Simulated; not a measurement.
# Cs2KMnF6: densities and their differences

Aim: see in Cs2KMnF6 how the density differs from that of free atoms, which states sit where, how charge passes between sublattices, how compression changes the bonding charge and how the functional moves the density. The geometry is as listed and is not relaxed.

Computed with an electronic-structure code (DFT PBE, scalar-relativistic, plane waves, PAW, unless a step's input says otherwise).

### Step 1. The starting structure

The structure is tetragonal, space group I4/mmm (No. 139). Conventional cell: a = 6.126 Å, b = 6.126 Å, c = 8.981 Å, α = 90.00°, β = 90.00°, γ = 90.00°. Around K (site symmetry 4/mmm) lie 6 F at 2.51 to 2.53 Å. Cs (site symmetry -4m2) is surrounded by 12 F at 3.08 to 3.14 Å. Mn (site symmetry 4/mmm) is surrounded by 6 F at 1.82 to 1.96 Å. F (site symmetry 4mm) has 1 Mn at 1.96 Å and 1 K at 2.53 Å as nearest neighbours. Around F (site symmetry m2m) lie 1 Mn at 1.82 Å and 1 K at 2.51 Å.

Coordinates:

```cif
data_structure
_symmetry_space_group_name_H-M 'P 1'
_symmetry_Int_Tables_number 1
_cell_length_a 6.1260
_cell_length_b 6.1260
_cell_length_c 6.2393
_cell_angle_alpha 119.401
_cell_angle_beta 119.401
_cell_angle_gamma 90.000
_cell_volume 168.52
loop_
_atom_site_label
_atom_site_type_symbol
_atom_site_fract_x
_atom_site_fract_y
_atom_site_fract_z
_atom_site_occupancy
K1 K 0.50000 0.50000 0.00000 1
Cs1 Cs 0.75000 0.25000 0.50000 1
Cs2 Cs 0.25000 0.75000 0.50000 1
Mn1 Mn 0.00000 0.00000 0.00000 1
F1 F 0.21800 0.21800 0.43600 1
F2 F 0.78200 0.78200 0.56400 1
F3 F 0.21000 0.21000 0.00000 1
F4 F 0.79000 0.21000 0.00000 1
F5 F 0.79000 0.79000 0.00000 1
F6 F 0.21000 0.79000 0.00000 1
```

The structure comes from the Crystallography Open Database.

### Step 2. The base run

File input.yaml:

```yaml
crystal:
  lattice:
    - [6.126, 0.0, 0.0]
    - [0.0, 6.126, 0.0]
    - [-3.063, -3.063, 4.4905]
  atoms:
    - { symbol: K, position: [0.5, 0.5, 0.0] }
    - { symbol: Cs, position: [0.75, 0.25, 0.5] }
    - { symbol: Cs, position: [0.25, 0.75, 0.5] }
    - { symbol: Mn, position: [0.0, 0.0, 0.0], spin: 4.0 }
    - { symbol: F, position: [0.218, 0.218, 0.436] }
    - { symbol: F, position: [0.782, 0.782, 0.564] }
    - { symbol: F, position: [0.21, 0.21, 0.0] }
    - { symbol: F, position: [0.79, 0.21, 0.0] }
    - { symbol: F, position: [0.79, 0.79, 0.0] }
    - { symbol: F, position: [0.21, 0.79, 0.0] }
magnetization:
  spin_polarized: true
basis:
  ecutwfc: 500
  fft_grid_basis: typed
kpoints:
  mp_grid: { grid: [6, 6, 6] }
hamiltonian:
  xc: pbe
  pseudopotentials: { kind: paw }
scf:
  occupations: { method: gaussian, width: 0.05 }
output:
  forces: true
  stress: true
  eigenvalues: true
  bader: true
  write_density: true
  volumetric_format: npy
  populations: true
  elf: true
```

Run with:

```console
dft run input.yaml --threads 2 --pin off --max-ram 4096MiB --backend cpu --events-out ev --progress --plain --runs-dir out
```

The log of the run (excerpt; [...] marks lines left out):

```text
Warning: RAYON_NUM_THREADS=2 ignored (pool sized by the plan → 2); use --threads N
[...]
Pseudopotentials: kind: paw
Pseudopotential: K, paw, valence charge 9, recommended cutoff 420 eV (normal), K.paw
Pseudopotential: Cs, paw, valence charge 9, recommended cutoff 420 eV (normal), Cs.paw
Pseudopotential: Mn, paw, valence charge 15, recommended cutoff 420 eV (normal), Mn.paw
Pseudopotential: F, paw, valence charge 7, recommended cutoff 420 eV (normal), F.paw
Functional definition: PBE
[...]
Crystal: 10 atoms, lattice volume = 168.519 Å³
Basis set: ecut = 500 eV, 4297 PW (Γ), exchange–correlation on 90×90×96 points (8 copies of the dense FFT grid, shifted against one another)
[...]
     3     Mn     13.4897     3.5519
     4      F      7.7010     0.1052
     5      F      7.7010     0.1052
     6      F      7.5959     0.0482
     7      F      7.5959     0.0482
     8      F      7.5959     0.0482
     9      F      7.5959     0.0482
  spilling = 0.004180 (of n_electrons = 84.000000)
--- Bader charges: 10 sites ---
  site symbol  charge [e]  shift [e]    m [muB]
     0      K      0.8671     0.0001     0.0096
     1     Cs      0.9029     0.0000     0.0057
     2     Cs      0.9029     0.0000     0.0057
     3     Mn      1.9236     0.0094     3.5501
     4      F     -0.8114     0.0009     0.1041
     5      F     -0.8114     0.0009     0.1041
     6      F     -0.7435     0.0019     0.0552
     7      F     -0.7435     0.0019     0.0552
     8      F     -0.7435     0.0019     0.0552
     9      F     -0.7435     0.0019     0.0552
  estimated error of the sums over rays = 1.9e-4 e
```

Run time: 2.1 min. Hardware: 2 threads of Arm Neoverse N1, shared host; peak memory 0.86 GiB.

### Step 3. Density, ELF and deformation density

The maps below are laid out on this run's own conventional cell (a, b, c = 6.126, 6.126, 8.981 Å).

Density in a lattice plane of the grid's cell (edges 6.13 and 8.98 Å, at 0.000 of the third edge), which holds K and Cs and Mn and F.

Values in e/Å³, 12 rows by 8 columns:
```
 1.69  0.24  0.06  0.07  0.12  0.07  0.06  0.25
 4.72  0.46  0.07  0.59  1.10  0.59  0.07  0.46
 9.01  0.65  0.13  1.09  0.01  1.09  0.13  0.65
 0.25  0.08  0.06  0.61  1.10  0.61  0.06  0.08
 1.49  0.31  0.03  0.06  0.12  0.06  0.03  0.31
 4.11  1.40  0.04  0.02  0.01  0.02  0.04  1.40
 1.49  0.31  0.03  0.06  0.12  0.06  0.03  0.31
 0.25  0.08  0.06  0.61  1.10  0.61  0.06  0.08
 9.01  0.65  0.13  1.09  0.01  1.09  0.13  0.65
 4.72  0.46  0.07  0.59  1.10  0.59  0.07  0.46
 1.69  0.25  0.06  0.07  0.12  0.07  0.06  0.24
28.42  1.49  0.13  0.03  0.01  0.03  0.13  1.49
```
Columns run along the first of these edges and rows up along the second, over one cell in 8 and 12 even steps from the bottom left corner. Atoms in the plane (fractional): K at (0.00, 0.50), Cs at (0.50, 0.25), Cs at (0.50, 0.75), Mn at (0.00, 0.00), F at (0.00, 0.22), F at (0.00, 0.78).

ELF in the same plane.

Values, 12 rows by 8 columns:
```
0.32 0.10 0.03 0.08 0.53 0.08 0.03 0.10
0.77 0.57 0.05 0.86 0.83 0.86 0.05 0.57
0.67 0.71 0.18 0.86 0.04 0.85 0.18 0.71
0.23 0.10 0.13 0.88 0.83 0.88 0.13 0.10
0.86 0.59 0.01 0.16 0.53 0.17 0.01 0.59
0.56 0.85 0.02 0.01 0.00 0.01 0.02 0.85
0.86 0.59 0.01 0.17 0.53 0.16 0.01 0.59
0.23 0.10 0.13 0.88 0.83 0.88 0.13 0.10
0.67 0.71 0.18 0.85 0.04 0.86 0.18 0.71
0.77 0.57 0.05 0.86 0.83 0.86 0.05 0.57
0.32 0.10 0.03 0.08 0.53 0.08 0.03 0.10
0.90 0.35 0.04 0.02 0.00 0.02 0.04 0.35
```
Columns run along the first of these edges and rows up along the second, over one cell in 8 and 12 even steps from the bottom left corner. Atoms in the plane (fractional): K at (0.00, 0.50), Cs at (0.50, 0.25), Cs at (0.50, 0.75), Mn at (0.00, 0.00), F at (0.00, 0.22), F at (0.00, 0.78).

Both are smooth fields of the valence electrons: close to the nuclei they are not physical.

Spin density (up less down) in a lattice plane of the grid's cell (edges 6.13 and 8.98 Å, at 0.000 of the third edge), which holds K and Cs and Mn and F.

Ten even steps from ' ' (0.00 e/Å³) to '@' (7.96 e/Å³):
```
--..                          ..
                                
                                
                                
                                
                                
                                
                                
                                
                                
                                
                                
                                
                                
                                
                                
                                
                                
--..                          ..
@@==                          ==
```
Columns run along the first of these edges and rows up along the second, over one cell in 16 and 20 even steps from the bottom left corner. Atoms in the plane (fractional): K at (0.00, 0.50), Cs at (0.50, 0.25), Cs at (0.50, 0.75), Mn at (0.00, 0.00), F at (0.00, 0.22), F at (0.00, 0.78).

Outside the cores ELF peaks at 0.84 in the shell around F, 0.6 Å from F.

The reference for the deformation density is the superposition of neutral spherical atoms (taken from a run stopped after its first cycle, not shown).

Deformation density: the crystal less neutral atoms. These are valence pseudo-densities (PAW): inside the atomic spheres they are not the true ones.

Deformation density in a lattice plane of the grid's cell (edges 6.13 and 6.13 Å, at 0.000 of the third edge), which holds K and Mn and F.

Ten even steps from '0' (-0.47 e/Å³) to '9' (0.20 e/Å³):
```
502666666666666666666620
855888777666666677788855
667977987766666778977976
668867988766666788976886
667899787766666778799876
667788877766666777888776
666777777666666677777766
666677666666666666677666
666666666666666666666666
666666666666666666666666
666666666666666666666666
666677666666666666677666
666777777666666677777766
667788877766666777888776
667899787766666778799876
668867988766666788976886
667977987766666778977976
855888777666666677788855
502666666666666666666620
658766666666666666666785
```
Columns run along the first of these edges and rows up along the second, over one cell in 24 and 20 even steps from the bottom left corner. Atoms in the plane (fractional): K at (0.50, 0.50), Mn at (0.00, 0.00), F at (0.21, 0.21), F at (0.79, 0.21), F at (0.79, 0.79), F at (0.21, 0.79).

> What does the deformation density say about the bonding?

- F–Mn (1.82 Å): Δρ is +0.03 e/Å³ at the midpoint: little charge gathers at the midpoint.
- F–K (2.51 Å): Δρ is −0.006 e/Å³ at the midpoint: little charge gathers at the midpoint.
- Cs–F (3.08 Å): Δρ is −0.01 e/Å³ at the midpoint, with little build-up between the atoms.
- The rearranged charge, half the integral of |Δρ|, is about 0.20 e an atom.
- Bader charges: K +0.87, Cs +0.90, Mn +1.92 and F −0.81 to −0.74 e.

> Does the calculation give a gap?

It is gapped, with a Kohn–Sham gap of 0.33 eV on the k-point mesh.

### Step 4. Energy-resolved densities and projections

The windows are set from the levels of the base run, in eV from its Fermi level.

File input.yaml:

```yaml
crystal:
  lattice:
    - [6.126, 0.0, 0.0]
    - [0.0, 6.126, 0.0]
    - [-3.063, -3.063, 4.4905]
  atoms:
    - { symbol: K, position: [0.5, 0.5, 0.0] }
    - { symbol: Cs, position: [0.75, 0.25, 0.5] }
    - { symbol: Cs, position: [0.25, 0.75, 0.5] }
    - { symbol: Mn, position: [0.0, 0.0, 0.0], spin: 3.09 }
    - { symbol: F, position: [0.218, 0.218, 0.436], spin: 0.08 }
    - { symbol: F, position: [0.782, 0.782, 0.564], spin: 0.08 }
    - { symbol: F, position: [0.21, 0.21, 0.0], spin: 0.03 }
    - { symbol: F, position: [0.79, 0.21, 0.0], spin: 0.03 }
    - { symbol: F, position: [0.79, 0.79, 0.0], spin: 0.03 }
    - { symbol: F, position: [0.21, 0.79, 0.0], spin: 0.03 }
magnetization:
  spin_polarized: true
basis:
  ecutwfc: 500
  fft_grid_basis: typed
kpoints:
  mp_grid: { grid: [6, 6, 6] }
hamiltonian:
  xc: pbe
  pseudopotentials: { kind: paw }
scf:
  occupations: { method: gaussian, width: 0.05 }
  n_extra_bands: 13
output:
  forces: true
  stress: false
  eigenvalues: true
  bader: false
  write_density: false
  volumetric_format: npy
  populations: true
  band_densities:
    - { e_range: [-0.77, -0.16] }
    - { e_range: [0.15, 0.76] }
    - { e_range: [2.01, 2.33] }
    - { e_range: [0.71, 1.21] }
    - { e_range: [0.13, 0.4] }
    - { e_range: [-0.41, -0.14] }
  dos:
    e_range: [-30, 8]
    de: 0.02
    method: { smearing: { sigma: 0.03, scheme: gaussian } }
    projected: { site_lists: { Cs: [Cs], F: [F], K: [K], Mn: [Mn] } }
checkpoint:
  read: start.run
  write: ck
  compress: false
  write_wavefunctions: false
  write_every: 100000
```

Run with:

```console
dft run input.yaml --threads 2 --pin off --max-ram 4096MiB --backend cpu --events-out ev --progress --plain --runs-dir out
```

The log of the run (excerpt; [...] marks lines left out):

```text
Warning: checkpoint.read: spin seed differs: saved c253b128fa41…, current 7d99dcac1d1f…; the loaded state replaces the seed-built initial guess (but the starting_ns of a DFT+U solve that opens without the state's occupation matrices), so the run may converge into the producing seed's [...]
Warning: RAYON_NUM_THREADS=2 ignored (pool sized by the plan → 2); use --threads N
scf.n_extra_bands = 13 over 42 filled bands (N_el = 84.0): the run solves 55 bands
[...]
[... 2 set-up lines as earlier in the session ...]
[...]
  spilling = 0.004180 (of n_electrons = 84.000000)
--- Band densities, each state counted as filled ---
  window                                       electrons  max residual (eV)  cut levels
  e_range: [-0.77, -0.16]            1.000000 + 0.000000             2.2e-6           0
  e_range: [0.15, 0.76]              1.000000 + 0.013889             8.1e-5           0
  e_range: [2.01, 2.33]              0.000000 + 1.000000             1.0e-4           0
  e_range: [0.71, 1.21]              0.000000 + 3.000000             6.2e-5           0
  e_range: [0.13, 0.4]               1.000000 + 0.000000             8.1e-5           0
  e_range: [-0.41, -0.14]            1.000000 + 0.000000             2.2e-6           0
```

Wall time 45 s (2 threads of Arm Neoverse N1, shared host); peak memory 0.86 GiB.

```tsv
window (eV from the valence-band maximum)	what it holds	electrons a cell	main Löwdin character
−0.6 to 0.0 eV	the top of the valence band	1.00	Mn 3d (65 %) and F 2p (30 %)
−0.24 to +0.03 eV	the whole upper valence band	1.00	Mn 3d (65 %) and F 2p (30 %)
+0.30 to +0.57 eV	a separate group of bands	1.00	Mn 3d (65 %) and F 2p (30 %)
+0.3 to +0.9 eV	the bottom of the conduction band	1.01	Mn 3d (65 %) and F 2p (30 %)
+0.9 to +1.4 eV	a separate group of bands	3.00	Mn 3d (90 %) and F 2p (10 %)
+2.18 to +2.50 eV	a separate group of bands	1.00	Mn 3d (75 %) and F 2p (20 %)
```

Density of the top of the valence band, scaled to one electron a cell, in a lattice plane of the grid's cell (edges 6.13 and 6.13 Å, at 0.000 of the third edge), which holds K and Mn and F.

Ten even steps from '0' (0.00 1/Å³) to '9' (1.65 1/Å³):
```
421000000000000000000012
110000000000000000000001
000000000000000000000000
000000000000000000000000
000000000000000000000000
000000000000000000000000
000000000000000000000000
000000000000000000000000
000000000000000000000000
000000000000000000000000
000000000000000000000000
000000000000000000000000
000000000000000000000000
000000000000000000000000
000000000000000000000000
000000000000000000000000
000000000000000000000000
110000000000000000000001
421000000000000000000012
951000000000000000000015
```
Columns run along the first of these edges and rows up along the second, over one cell in 24 and 20 even steps from the bottom left corner. Atoms in the plane (fractional): K at (0.50, 0.50), Mn at (0.00, 0.00), F at (0.21, 0.21), F at (0.79, 0.21), F at (0.79, 0.79), F at (0.21, 0.79).

Projected on a minimal set of atomic orbitals (Löwdin), they are Mn 3d (65 %) and F 2p (30 %). In space (atomic cells sized by Bader volumes) the density divides as Mn about 65 %, F about 35 %, K little and Cs little. Its net spin polarisation is +100 % (up less down). The states are tightly held on the atoms.

### Step 5. The crystal without its K atoms

The atoms left keep their places in the same cell.

File input.yaml:

```yaml
crystal:
  lattice:
    - [6.126, 0.0, 0.0]
    - [0.0, 6.126, 0.0]
    - [-3.063, -3.063, 4.4905]
  atoms:
    - { symbol: Cs, position: [0.75, 0.25, 0.5] }
    - { symbol: Cs, position: [0.25, 0.75, 0.5] }
    - { symbol: Mn, position: [0.0, 0.0, 0.0], spin: 3.09 }
    - { symbol: F, position: [0.218, 0.218, 0.436], spin: 1.0 }
    - { symbol: F, position: [0.782, 0.782, 0.564], spin: 1.0 }
    - { symbol: F, position: [0.21, 0.21, 0.0], spin: 1.0 }
    - { symbol: F, position: [0.79, 0.21, 0.0], spin: 1.0 }
    - { symbol: F, position: [0.79, 0.79, 0.0], spin: 1.0 }
    - { symbol: F, position: [0.21, 0.79, 0.0], spin: 1.0 }
magnetization:
  spin_polarized: true
basis:
  ecutwfc: 500
  fft_grid_basis: typed
kpoints:
  mp_grid: { grid: [6, 6, 6] }
hamiltonian:
  xc: pbe
  pseudopotentials: { kind: paw }
scf:
  occupations: { method: gaussian, width: 0.1 }
output:
  forces: true
  stress: true
  eigenvalues: true
  bader: true
  write_density: true
  volumetric_format: npy
  populations: true
```

Run with:

```console
dft run input.yaml --threads 2 --pin off --max-ram 4096MiB --backend cpu --events-out ev --progress --plain --runs-dir out
```

The log of the run (excerpt; [...] marks lines left out):

```text
Warning: RAYON_NUM_THREADS=2 ignored (pool sized by the plan → 2); use --threads N
[...]
[... 5 set-up lines as earlier in the session ...]
[...]
Crystal: 9 atoms, lattice volume = 168.519 Å³
[...]
--- Bader charges: 9 sites ---
  site symbol  charge [e]  shift [e]    m [muB]
     0     Cs      0.9303     0.0000     0.0049
     1     Cs      0.9303     0.0000     0.0049
     2     Mn      2.0756     0.0103     2.7213
     3      F     -0.6725     0.0009     0.0109
     4      F     -0.6725     0.0009     0.0109
     5      F     -0.6478     0.0021     0.0617
     6      F     -0.6478     0.0021     0.0617
     7      F     -0.6478     0.0021     0.0617
     8      F     -0.6478     0.0021     0.0617
  estimated error of the sums over rays = 1.8e-4 e
```

It took 2 min on 2 threads of Arm Neoverse N1, shared host; peak memory 0.83 GiB.

### Step 6. The K sublattice alone

The atoms left keep their places in the same cell.

File input.yaml:

```yaml
crystal:
  lattice:
    - [6.126, 0.0, 0.0]
    - [0.0, 6.126, 0.0]
    - [-3.063, -3.063, 4.4905]
  atoms:
    - { symbol: K, position: [0.5, 0.5, 0.0] }
basis:
  ecutwfc: 500
  fft_grid_basis: typed
kpoints:
  mp_grid: { grid: [6, 6, 6] }
hamiltonian:
  xc: pbe
  pseudopotentials: { kind: paw }
scf:
  occupations: { method: gaussian, width: 0.1 }
output:
  forces: true
  stress: true
  eigenvalues: true
  bader: true
  write_density: true
  volumetric_format: npy
```

Run with:

```console
dft run input.yaml --threads 2 --pin off --max-ram 4096MiB --backend cpu --events-out ev --progress --plain --runs-dir out
```

The log of the run (excerpt; [...] marks lines left out):

```text
Warning: RAYON_NUM_THREADS=2 ignored (pool sized by the plan → 2); use --threads N
[...]
[... 3 set-up lines as earlier in the session ...]
[...]
Crystal: 1 atoms, lattice volume = 168.519 Å³
Basis set: ecut = 500 eV, 4297 PW (Γ), exchange–correlation on 90×90×96 points (8 copies of the dense FFT grid, shifted against one another)
[...]
--- Stress (GPa, compression-positive) ---
       -0.595957      -0.000000      -0.000000
       -0.000000      -0.595957      -0.000000
       -0.000000      -0.000000      -0.609801
  P = ⅓ Tr σ = -0.6006 GPa (-6.006 kbar)
--- Band table (eV; the first three rows and the last of 30) ---
  k-point 0: bands = ["-33.3068", "-16.7674", "-16.7674", "-16.7672", "-1.6789", "2.7623", "2.8375", "2.8375", "3.4999"]
[...]
--- Bader charges: 1 site ---
  site symbol  charge [e]  shift [e]
     0      K      0.0000     0.0000
  estimated error of the sums over rays = 1.7e-5 e
```

It took 5.7 s on 2 threads of Arm Neoverse N1, shared host; peak memory 0.39 GiB.

(Part 1 of 3 ends here.)
